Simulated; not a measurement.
**Re: energies, forces and stress near the listed structure**

How do energy, forces, pressure and gap of Re change under moves of single atoms, swapped elements, other functionals? Each case is one self-consistent run.

Method: DFT PBE, scalar-relativistic, plane waves, PAW.

### Step 1. The structure to begin with

The structure is hexagonal, space group P6_3/mmc (No. 194). The conventional cell has a = 2.765 Å, b = 2.765 Å, c = 4.474 Å, α = 90.00°, β = 90.00°, γ = 120.00°. Re (site symmetry -6m2) has 12 Re at 2.75 to 2.77 Å as nearest neighbours.

As a file:

```
CELL_PARAMETERS angstrom
2.76534 0.00000 0.00000
-1.38267 2.39485 0.00000
0.00000 0.00000 4.47358
ATOMIC_POSITIONS crystal
Re 0.33333 0.66667 0.25000
Re 0.66667 0.33333 0.75000
```

The structure comes from the Materials Project (structure only).

### Step 2. A single atom displaced

The change: atom 2 (Re) moved by 0.23 Å.

File input.yaml:

```yaml
crystal:
  lattice:
    - [2.7653363785, 0.0, 0.0]
    - [-1.3826681893, 2.3948515538, 0.0]
    - [0.0, 0.0, 4.47357663]
  atoms:
    - { symbol: Re, position: [0.33333333, 0.66666667, 0.25] }
    - { symbol: Re, position: [0.7136424418, 0.4272848735, 0.75] }
basis:
  ecutwfc: 420
kpoints:
  mp_grid: { grid: [15, 15, 8] }
hamiltonian:
  xc: pbe
scf:
  occupations: { method: gaussian, width: 0.1 }
output:
  forces: true
  stress: true
  eigenvalues: true
```

Run with:

```
dft run input.yaml --threads 1 --pin off --max-ram 1331MiB --backend cpu --events-out ev --progress --plain --runs-dir out
```

The program printed, cut to the lines that bear on the results:

```text
Warning: RAYON_NUM_THREADS=1 ignored (pool sized by the plan → 1); use --threads N
[...]
Pseudopotentials: kind: paw
Pseudopotential: Re, paw, valence charge 15, recommended cutoff 420 eV (normal), Re.paw
Functional definition: PBE
[...]
Crystal: 2 atoms, lattice volume = 29.627 Å³
Basis set: ecut = 420 eV, 579 PW (Γ), exchange–correlation on 40×40×60 points (8 copies of the dense FFT grid, shifted against one another)
Bands: 19, of which v1, the nominal top of the filled ones, is band 15 counted from 1 (14 counted from 0)
Symmetry: 8 space group operations
Space group: Cmcm (ITA 63), of the structure as read, at distance tolerance 3.1e-5 Å
k-points: 320 of 1800
[...]
SCF iter   1: F=—  HF=-21736.038740 eV  |F-HF|=—  |Δ(HF+E_count)|=         —  Δρ=7.52e-3  dr2=5.55e-3  ethr=1.77e-3  ⟨swp⟩=5.2  Hψ=27220  notcnv=0
[...]
SCF iter   6: F=-21736.041757 eV  HF=-21736.041757 eV  |F-HF|=9.09e-11  |Δ(HF+E_count)|=   2.12e-9  Δρ=1.82e-6  dr2=3.34e-10  ethr=3.05e-11  ⟨swp⟩=2.2  Hψ=19748  notcnv=0
[...]
SCF converged after 6 iterations
Free energy (F): -21736.041757 eV
[...]
E sigma→0 (E₀):  -21736.037269 eV
Entropy (-TS):   -0.008977 eV (-4.488 meV/atom)
Fermi energy:    23.864331 eV
[...]
--- Forces (eV/Å), atoms counted from 1 ---
  atom   1  Re    -0.00000000     0.91991722     0.00000000
  atom   2  Re     0.00000000    -0.91991722     0.00000000
[...]
--- Stress (GPa, compression-positive) ---
       10.467820       0.000000       0.000000
        0.000000       0.039378       0.000000
        0.000000       0.000000       3.963492
  P = ⅓ Tr σ = 4.8236 GPa (48.236 kbar)
--- Band table (eV; the first three rows and the last of 320) ---
  k-point 0: bands = ["-55.9701", "-55.8456", "-18.5002", "-17.4647", "-17.4032", "-17.3387", "-17.2339", "-17.2048", "13.9910", "17.2378", "21.7433", "22.0751", "22.5100", "23.2250", "23.3346", "23.3479", "24.3657", "24.9281", "26.1254"]
[...]
```

Wall time 18 s (1 thread of an x86-64 CPU, shared host); peak memory 0.44 GiB.

### Step 3. A run with other settings

Changes to input.yaml since step 2:

```diff
@@ -16,5 +16,7 @@
   occupations: { method: gaussian, width: 0.1 }
+  mixing: { algorithm: anderson, beta: 0.005, ndim: 1 }
+  max_iter: 75
 output:
   forces: true
+  eigenvalues: true
   stress: true
-  eigenvalues: true
```

Run with:

```
dft run input.yaml --threads 1 --pin off --max-ram 1331MiB --backend cpu --events-out ev --progress --plain --runs-dir out
```

The program printed:

```text
Warning: RAYON_NUM_THREADS=1 ignored (pool sized by the plan → 1); use --threads N
Engine: dft, x86_64-unknown-linux-gnu
Pseudopotentials: kind: paw
Pseudopotential: Re, paw, valence charge 15, recommended cutoff 420 eV (normal), Re.paw
Functional definition: PBE
  parameter kappa = 0.804
  parameter beta = 0.06672455060314922
  exchange = pbe_x(kappa = kappa, mu = beta*pi^2/3)
  correlation = pbe_c(beta = beta)
Crystal: 2 atoms, lattice volume = 29.627 Å³
Basis set: ecut = 420 eV, 579 PW (Γ), exchange–correlation on 40×40×60 points (8 copies of the dense FFT grid, shifted against one another)
Bands: 19, of which v1, the nominal top of the filled ones, is band 15 counted from 1 (14 counted from 0)
Symmetry: 8 space group operations
Space group: Cmcm (ITA 63), of the structure as read, at distance tolerance 3.1e-5 Å
k-points: 320 of 1800
Non-local potential: Re, projectors of the file, l = 0: 3, l = 1: 2, l = 2: 2, l = 3: 1
PAW form: soft (Blöchl's): semilocal exchange-correlation on the pseudo side does not see the compensation charge
PAW one-centre angular grid: Re, 590 points (default); XC on 64 Gauss nodes
Initial density: superposition of atomic densities (neutral atoms: chi_scale 0, normalization atom), corrected by the library's trained network
Initial wavefunctions: pseudopotential atomic-orbital guess
Functional: x = pbe(κ = 0.804, μ = 0.2195149727645171), c = pbe(β = 0.06672455060314922)
SCF iter   1: F=—  HF=-21736.038740 eV  |F-HF|=—  |Δ(HF+E_count)|=         —  Δρ=7.52e-3  dr2=5.55e-3  ethr=1.77e-3  ⟨swp⟩=5.2  Hψ=27220  notcnv=0
preconditioner: auto → Kerker (q_TF=auto, 2.734 Å⁻¹)  [metal: Δε(μ)=0.005 eV  Ē_g=6.049 eV  σ=0.100 eV  W_gap=0.03  n_scr=8 (ndim 1)  ℏωp=25.5 eV  f_vac=0.000  D(μ)=1.79/eV (n_scr^D=22)]
SCF iter   2: F=—  HF=-21736.039011 eV  |F-HF|=—  |Δ(HF+E_count)|=   2.71e-4  Δρ=7.49e-3  dr2=5.51e-3  ethr=1.85e-5  ⟨swp⟩=1.4  Hψ=9221  notcnv=0
SCF iter   3: F=—  HF=-21736.039036 eV  |F-HF|=—  |Δ(HF+E_count)|=   2.45e-5  Δρ=7.46e-3  dr2=5.47e-3  ethr=1.84e-5  ⟨swp⟩=1.0  Hψ=6055  notcnv=0
SCF iter   4: F=—  HF=-21736.039058 eV  |F-HF|=—  |Δ(HF+E_count)|=   2.21e-5  Δρ=7.43e-3  dr2=5.43e-3  ethr=1.82e-5  ⟨swp⟩=1.0  Hψ=6055  notcnv=0
SCF iter   5: F=—  HF=-21736.039080 eV  |F-HF|=—  |Δ(HF+E_count)|=   2.26e-5  Δρ=7.40e-3  dr2=5.39e-3  ethr=1.81e-5  ⟨swp⟩=1.0  Hψ=6055  notcnv=0
SCF iter   6: F=—  HF=-21736.039103 eV  |F-HF|=—  |Δ(HF+E_count)|=   2.24e-5  Δρ=7.37e-3  dr2=5.34e-3  ethr=1.80e-5  ⟨swp⟩=1.0  Hψ=6055  notcnv=0
SCF iter   7: F=—  HF=-21736.039124 eV  |F-HF|=—  |Δ(HF+E_count)|=   2.19e-5  Δρ=7.34e-3  dr2=5.30e-3  ethr=1.78e-5  ⟨swp⟩=1.0  Hψ=6055  notcnv=0
SCF iter   8: F=—  HF=-21736.039146 eV  |F-HF|=—  |Δ(HF+E_count)|=   2.17e-5  Δρ=7.31e-3  dr2=5.26e-3  ethr=1.77e-5  ⟨swp⟩=1.0  Hψ=6055  notcnv=0
SCF iter   9: F=—  HF=-21736.039168 eV  |F-HF|=—  |Δ(HF+E_count)|=   2.15e-5  Δρ=7.28e-3  dr2=5.22e-3  ethr=1.75e-5  ⟨swp⟩=1.0  Hψ=6055  notcnv=0
SCF iter  10: F=—  HF=-21736.039189 eV  |F-HF|=—  |Δ(HF+E_count)|=   2.13e-5  Δρ=7.25e-3  dr2=5.18e-3  ethr=1.74e-5  ⟨swp⟩=1.0  Hψ=6055  notcnv=0
[... 3 lines left out ...]
SCF iter  14: F=—  HF=-21736.039273 eV  |F-HF|=—  |Δ(HF+E_count)|=   2.03e-5  Δρ=7.13e-3  dr2=5.03e-3  ethr=1.69e-5  ⟨swp⟩=1.0  Hψ=6055  notcnv=0
SCF iter  15: F=—  HF=-21736.039293 eV  |F-HF|=—  |Δ(HF+E_count)|=   2.06e-5  Δρ=7.10e-3  dr2=4.99e-3  ethr=1.68e-5  ⟨swp⟩=1.0  Hψ=6055  notcnv=0
SCF iter  16: F=—  HF=-21736.039314 eV  |F-HF|=—  |Δ(HF+E_count)|=   2.02e-5  Δρ=7.07e-3  dr2=4.95e-3  ethr=1.66e-5  ⟨swp⟩=1.0  Hψ=6055  notcnv=0
SCF iter  17: F=—  HF=-21736.039334 eV  |F-HF|=—  |Δ(HF+E_count)|=   2.02e-5  Δρ=7.05e-3  dr2=4.91e-3  ethr=1.65e-5  ⟨swp⟩=1.0  Hψ=6055  notcnv=0
SCF iter  18: F=—  HF=-21736.039353 eV  |F-HF|=—  |Δ(HF+E_count)|=   1.98e-5  Δρ=7.02e-3  dr2=4.87e-3  ethr=1.64e-5  ⟨swp⟩=1.0  Hψ=6055  notcnv=0
SCF iter  19: F=—  HF=-21736.039373 eV  |F-HF|=—  |Δ(HF+E_count)|=   1.95e-5  Δρ=6.99e-3  dr2=4.84e-3  ethr=1.62e-5  ⟨swp⟩=1.0  Hψ=6055  notcnv=0
SCF iter  20: F=—  HF=-21736.039393 eV  |F-HF|=—  |Δ(HF+E_count)|=   1.97e-5  Δρ=6.96e-3  dr2=4.80e-3  ethr=1.61e-5  ⟨swp⟩=1.0  Hψ=6055  notcnv=0
SCF iter  21: F=—  HF=-21736.039412 eV  |F-HF|=—  |Δ(HF+E_count)|=   1.96e-5  Δρ=6.93e-3  dr2=4.76e-3  ethr=1.60e-5  ⟨swp⟩=1.0  Hψ=6055  notcnv=0
SCF iter  22: F=—  HF=-21736.039432 eV  |F-HF|=—  |Δ(HF+E_count)|=   1.93e-5  Δρ=6.90e-3  dr2=4.73e-3  ethr=1.59e-5  ⟨swp⟩=1.0  Hψ=6055  notcnv=0
SCF iter  23: F=—  HF=-21736.039450 eV  |F-HF|=—  |Δ(HF+E_count)|=   1.89e-5  Δρ=6.88e-3  dr2=4.69e-3  ethr=1.58e-5  ⟨swp⟩=1.0  Hψ=6055  notcnv=0
```

It took 30 s on 1 thread of an x86-64 CPU, shared host.

Residual by cycle in both runs. The quantity is the density residual dr2, in eV.

```csv
cycle,this run,step 2
1,0.00555,0.00555
3,0.00547,6.1e-6
5,0.00539,9.1e-9
7,0.0053,-
9,0.00522,-
11,0.00514,-
13,0.00506,-
15,0.00499,-
17,0.00491,-
19,0.00484,-
21,0.00476,-
23,0.00469,-
```

### Step 4. Why it ended so

The time limit ended the SCF at cycle 23, unconverged. The density residual dr2 creeps down, from 0.00555 to 0.00469 eV, too slowly to finish within the cap. Its numbers are not properties of the system.

Look at the input: scf.mixing.algorithm is anderson; scf.mixing.beta is 0.005; scf.mixing.ndim is 1. The mixer is far too timid: each cycle changes next to nothing. Several mixing settings were changed at once, so this run can't tell how much each is to blame.

Fix: delete scf.mixing.algorithm, scf.mixing.beta and scf.mixing.ndim (the default then holds).

### Step 5. Forces of step 2

Sizes of the forces (eV/Å): Re1 0.92, Re2 0.92.

### Step 6. Substitution of an element, cell strained: Re → Au, first probe

What differs from the listed cell: Au takes all sites of Re, and lengths are scaled by 0.940 as a first guess of the size; strain xx, yy, zz, yz, xz, xy = +2.1, +2.1, +2.1, +0.0, +0.0, +0.0 %.

File input.yaml:

```yaml
crystal:
  lattice:
    - [2.6554118767, 0.0, 0.0]
    - [-1.3277059384, 2.2996541427, 0.0]
    - [0.0, 0.0, 4.2957481075]
  atoms:
    - { symbol: Au, position: [0.33333333, 0.66666667, 0.25] }
    - { symbol: Au, position: [0.66666667, 0.33333333, 0.75] }
basis:
  ecutwfc: 420
kpoints:
  mp_grid: { grid: [9, 9, 4] }
hamiltonian:
  xc: pbe
scf:
  occupations: { method: gaussian, width: 0.1 }
output:
  forces: true
  stress: true
  eigenvalues: true
```

Run with:

```
dft run input.yaml --threads 1 --pin off --max-ram 1331MiB --backend cpu --events-out ev --progress --plain --runs-dir out
```

The program printed, cut to the lines that bear on the results:

```text
Warning: RAYON_NUM_THREADS=1 ignored (pool sized by the plan → 1); use --threads N
[...]
Pseudopotentials: kind: paw
Pseudopotential: Au, paw, valence charge 19, recommended cutoff 420 eV (normal), Au.paw
Functional definition: PBE
[...]
Crystal: 2 atoms, lattice volume = 26.232 Å³
Basis set: ecut = 420 eV, 537 PW (Γ), exchange–correlation on 36×36×60 points (8 copies of the dense FFT grid, shifted against one another)
Bands: 23, of which v1, the nominal top of the filled ones, is band 19 counted from 1 (18 counted from 0)
Symmetry: 24 space group operations
Space group: P63/mmc (ITA 194), of the structure as read, at distance tolerance 3.0e-5 Å
k-points: 36 of 324
[...]
SCF iter   1: F=—  HF=-26296.312722 eV  |F-HF|=—  |Δ(HF+E_count)|=         —  Δρ=4.50e-3  dr2=3.69e-3  ethr=1.77e-3  ⟨swp⟩=4.5  Hψ=3106  notcnv=0
[...]
SCF iter   6: F=-26296.312755 eV  HF=-26296.312755 eV  |F-HF|=0.00e0  |Δ(HF+E_count)|=  5.09e-11  Δρ=1.82e-7  dr2=2.94e-12  ethr=1.79e-12  ⟨swp⟩=1.8  Hψ=2562  notcnv=0
[...]
SCF converged after 6 iterations
Free energy (F): -26296.312755 eV
[...]
E sigma→0 (E₀):  -26296.311641 eV
Entropy (-TS):   -0.002230 eV (-1.115 meV/atom)
Fermi energy:    28.867550 eV
[...]
--- Forces (eV/Å), atoms counted from 1 ---
  atom   1  Au    -0.00000000    -0.00000000     0.00000000
  atom   2  Au     0.00000000     0.00000000     0.00000000
[...]
--- Stress (GPa, compression-positive) ---
      105.836246       0.000000       0.000000
        0.000000     105.836246       0.000000
        0.000000       0.000000     114.560188
  P = ⅓ Tr σ = 108.7442 GPa (1087.442 kbar)
--- Band table (eV; the first three rows and the last of 36) ---
  k-point 0: bands = ["-77.5532", "-77.5053", "-29.4083", "-28.8718", "-28.8718", "-28.7871", "-28.7793", "-28.7793", "16.0050", "18.8290", "22.6159", "22.7065", "22.7065", "23.2919", "23.2919", "23.9884", "23.9884", "26.4260", "26.4260", "26.8140", "33.8408", "42.7505", "44.9236"]
[...]
```

Wall time 2.5 s (1 thread of an x86-64 CPU, shared host); peak memory 0.3 GiB.

[end of part 1 of 2]
